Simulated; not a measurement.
# ClH9O3Si3Ti: one molecule under many settings, part 2 of 2

Gaussian basis; the settings change from run to run. Earlier steps stand in the parts before.

## (8) wB97/6-31G*

This run has high accuracy.

Contents of in.yaml:

```yaml
crystal:
  periodic: [false, false, false]
  atoms:
    - {symbol: Si, position_ang: [1.081975, 0.036056, 3.020557]}
    - {symbol: O, position_ang: [0.825984, -0.362690, 1.447258]}
    - {symbol: Ti, position_ang: [0.502754, -0.735034, -0.256051]}
    - {symbol: Cl, position_ang: [1.702499, -2.488297, -0.870204]}
    - {symbol: O, position_ang: [0.938292, 0.662103, -1.257443]}
    - {symbol: Si, position_ang: [1.285388, 2.002354, -2.142350]}
    - {symbol: O, position_ang: [-1.221262, -1.094202, -0.463760]}
    - {symbol: Si, position_ang: [-2.833237, -1.363089, -0.634168]}
    - {symbol: H, position_ang: [-0.205481, -0.034286, 3.757073]}
    - {symbol: H, position_ang: [1.622600, 1.417225, 3.091921]}
    - {symbol: H, position_ang: [2.053688, -0.917046, 3.611477]}
    - {symbol: H, position_ang: [0.055911, 2.459223, -2.838216]}
    - {symbol: H, position_ang: [1.771911, 3.072849, -1.235758]}
    - {symbol: H, position_ang: [2.334006, 1.669096, -3.137675]}
    - {symbol: H, position_ang: [-3.394247, -0.374623, -1.589777]}
    - {symbol: H, position_ang: [-3.495133, -1.211384, 0.686367]}
    - {symbol: H, position_ang: [-3.044650, -2.738555, -1.149149]}
basis:
  gaussian: {orbitals: "6-31G*"}
hamiltonian: {xc: {name: wB97}}
accuracy: high
```

On the command line:

```sh
$ dft run in.yaml --threads 4 --pin off --events-out ev --progress --plain --max-ram 66560MiB --backend cpu
```

The program printed:

```text
Functional definition: wB97
  name "wB97"
  cite "Chai & Head-Gordon, J. Chem. Phys. 128, 084106 (2008) doi:10.1063/1.2834918"
  cite "Becke, J. Chem. Phys. 107, 8554 (1997) doi:10.1063/1.475007"
  parameter omega = 0.4/bohr
  parameter cx1 = 1.13116
  parameter cx2 = -2.74915
  parameter cx3 = 12.0900
  parameter cx4 = -5.71642
  parameter css1 = -2.55352
  parameter css2 = 11.8926
  parameter css3 = -26.9452
  parameter css4 = 17.0927
  parameter cos1 = 3.99051
  parameter cos2 = -17.0066
  parameter cos3 = 1.07292
  parameter cos4 = 8.88211
  # The coefficients of nought are those of the uniform gas.
  exchange = spin_sum(e_x_unif_sr(omega)*poly(b97_u_x, 1, cx1, cx2, cx3, cx4)) + exact_x_lr(omega)
  correlation = spin_sum(e_c_pw_same_spin*poly(b97_u_same, 1, css1, css2, css3, css4))
      + integral(e_c_pw_opposite_spin*poly(b97_u_opposite, 1, cos1, cos2, cos3, cos4))
3927 factors; integrals over basis functions are off by at most 2.2e-8 eV
1074 factors; integrals over basis functions are off by at most 2.2e-9 eV
mean field evaluation 1: about -65545.5842 eV, gradient 9.3e1 eV
mean field evaluation 2: about -65430.9908 eV, gradient 3.1e2 eV
mean field evaluation 4: about -65562.1416 eV, gradient 1.2e1 eV
mean field evaluation 8: about -65562.4693 eV, gradient 5.0e-1 eV
mean field evaluation 16: about -65562.4702 eV, gradient 6.2e-4 eV
mean field -65562.47022574 eV, -2409.3763409573 hartree, gradient 9.1e-8 eV, S^2 0.000000; 0 other end points of the search recorded, 0 dependent functions left out
reference -65562.47022365 eV, -2409.3763408808 hartree; 57, 57 occupied and 118, 118 virtual orbitals, 3927 factors
Total energy: -65562.47022365 eV, -2409.3763408808 hartree
```

Run time: 29 s. Hardware: 4 threads of AMD EPYC 7R13, shared host; peak memory 1.8 GiB.

## (9) B2GP-PLYP/def2-mTZVPP

This run has multiplicity 3.

Edit in.yaml of step 8 so:

```diff
@@ -21,4 +21,4 @@
 basis:
-  gaussian: {orbitals: "6-31G*"}
-hamiltonian: {xc: {name: wB97}}
-accuracy: high
+  gaussian: {orbitals: def2-mTZVPP}
+magnetization: {spin_polarized: true, initial_magnetization: 2}
+hamiltonian: {xc: {name: B2GP-PLYP}}
```

The command is unchanged.

The program printed:

```text
Functional definition: B2GP-PLYP
  name "B2GP-PLYP"
  cite "Karton, Tarnopolsky, Lamère, Schatz & Martin, J. Phys. Chem. A 112, 12868 (2008) doi:10.1021/jp801805p"
  cite "Becke, Phys. Rev. A 38, 3098 (1988) doi:10.1103/PhysRevA.38.3098"
  cite "Lee, Yang & Parr, Phys. Rev. B 37, 785 (1988) doi:10.1103/PhysRevB.37.785"
  parameter a = 0.65
  parameter c = 0.36
  exchange = (1 - a)*b88_x + a*exact_x
  correlation = (1 - c)*lyp_c + c*(mp2_os + mp2_ss)
2413 factors; integrals over basis functions are off by at most 1.4e-3 eV
mean field evaluation 1: about -65498.7386 eV, gradient 6.5e1 eV
mean field evaluation 2: about -65498.7375 eV, gradient 6.5e1 eV
mean field evaluation 4: about -65509.1571 eV, gradient 3.4e1 eV
mean field evaluation 8: about -65517.4686 eV, gradient 2.3e0 eV
mean field evaluation 16: about -65517.5281 eV, gradient 2.6e-1 eV
mean field evaluation 32: about -65517.8855 eV, gradient 2.1e-4 eV
mean field evaluation 64: about -65517.8871 eV, gradient 7.1e-3 eV
mean field evaluation 96: about -65502.9015 eV, gradient 6.1e1 eV
mean field evaluation 128: about -65514.7900 eV, gradient 7.8e0 eV
mean field evaluation 160: about -65517.8872 eV, gradient 9.3e-4 eV
mean field evaluation 192: about -65517.8432 eV, gradient 2.4e0 eV
mean field evaluation 224: about -65517.8530 eV, gradient 2.8e-1 eV
mean field -65517.88715354 eV, -2407.7379432737 hartree, gradient 1.2e-8 eV, S^2 2.011283; 14 other end points of the search recorded, 0 dependent functions left out
28 core orbitals not correlated: weight in the atoms' cores, before any rotation towards them, 1.000 or more for the frozen orbitals, at most 0.000 for the correlated occupied ones
reference -65517.88735688 eV, -2407.7379507464 hartree; 30, 28 occupied and 200, 202 virtual orbitals, 2413 factors
second order -43.92447626 eV of doubles, -0.00000000 eV of singles
Total energy: -65533.70016834 eV, -2408.3190608490 hartree
```

Wall time 7.6 min (4 threads of AMD EPYC 7R13, shared host); peak memory 2.1 GiB.

⟨S²⟩ 2.011.

## (10) RPA/6-31G

This run has unrestricted orbitals, density fitting with def2-universal-jkfit.

Edit in.yaml of step 9 so:

```diff
@@ -21,4 +21,5 @@
 basis:
-  gaussian: {orbitals: def2-mTZVPP}
-magnetization: {spin_polarized: true, initial_magnetization: 2}
-hamiltonian: {xc: {name: B2GP-PLYP}}
+  gaussian: {orbitals: 6-31G, fitting: {mean_field: def2-universal-jkfit}}
+magnetization: {spin_polarized: true, initial_magnetization: 0}
+hamiltonian: {xc: {name: HF}}
+correlation: {method: rpa}
```

The command is unchanged.

The program printed:

```text
Functional definition: HF
  name "HF"
  cite "Fock, Z. Phys. 61, 126 (1930) doi:10.1007/BF01340294"
  parent pbe
  exchange = exact_x
  correlation = 0
1169 factors; integrals over basis functions are off by at most 7.6e-2 eV
mean field evaluation 1: about -65418.7558 eV, gradient 5.2e1 eV
mean field evaluation 2: about -65416.8422 eV, gradient 6.1e1 eV
mean field evaluation 4: about -65430.0560 eV, gradient 1.6e0 eV
mean field evaluation 8: about -65430.0732 eV, gradient 1.2e-6 eV
mean field evaluation 16: about -65430.0448 eV, gradient 1.6e0 eV
mean field -65430.07318648 eV, -2404.5108395067 hartree, gradient 1.2e-6 eV, S^2 0.000000; 2 other end points of the search recorded, 0 dependent functions left out
28 core orbitals not correlated: weight in the atoms' cores, before any rotation towards them, 1.000 or more for the frozen orbitals, at most 0.000 for the correlated occupied ones
reference -65430.07318648 eV, -2404.5108395067 hartree; 29, 29 occupied and 69, 69 virtual orbitals, 1169 factors
Total energy: -65454.08943273 eV, -2405.3934202774 hartree
```

It took 5.5 s on 4 threads of AMD EPYC 7R13, shared host; peak memory 0.56 GiB.

⟨S²⟩ 0.000.

## (11) All runs side by side

```csv
level,charge,multiplicity,geometry,functions,energy (eV),time
MP2/def2-TZVPD,0,1,relaxed,424,-65489.783,8 s
PBE0-DH/STO-3G,1,2,shaken,78,-64799.452,9 s
wB97M-V/ANO-RCC-VTZP,0,1,relaxed,411,-65777.095,98 s
PBE/cc-pVDZ,0,1,"shaken, point charge",202,-65537.567,16 s
wB97M-V/def2-SVPD,0,1,relaxed,274,-65543.415,8.5 s
PBE0-DH/cc-pVDZ,0,1,relaxed,202,-65537.564,6 s
wB97/6-31G*,0,1,relaxed,175,-65562.470,29 s
B2GP-PLYP/def2-mTZVPP,0,3,relaxed,258,-65533.700,7.6 min
RPA/6-31G,0,1,relaxed,126,-65454.089,5.5 s
```

## (12) Outcome

This closing draws on all 2 parts.

| quantity | value |
| --- | --- |
| runs | 9 |
| quickest | RPA/6-31G, 5.5 s |
| slowest | B2GP-PLYP/def2-mTZVPP, 7.6 min |
| spread of total energies, same state and geometry | 323.0 eV |

**Reading.** Run time spans a factor of 82, from RPA/6-31G to B2GP-PLYP/def2-mTZVPP. The jobs differ in tasks and options as well as level. The totals spread over 323 eV; they can't be compared across methods or bases. Some of these runs are scalar-relativistic and others not, which shifts the totals of all-electron atoms past neon by several eV an atom and more; core potentials, where a basis has them, take the core out of the total altogether. At the PBE0-D4/def2-TZVP geometry and in the same state, the sound runs without point charges leave forces up to 0.62 eV/Å (MP2/def2-TZVPD).
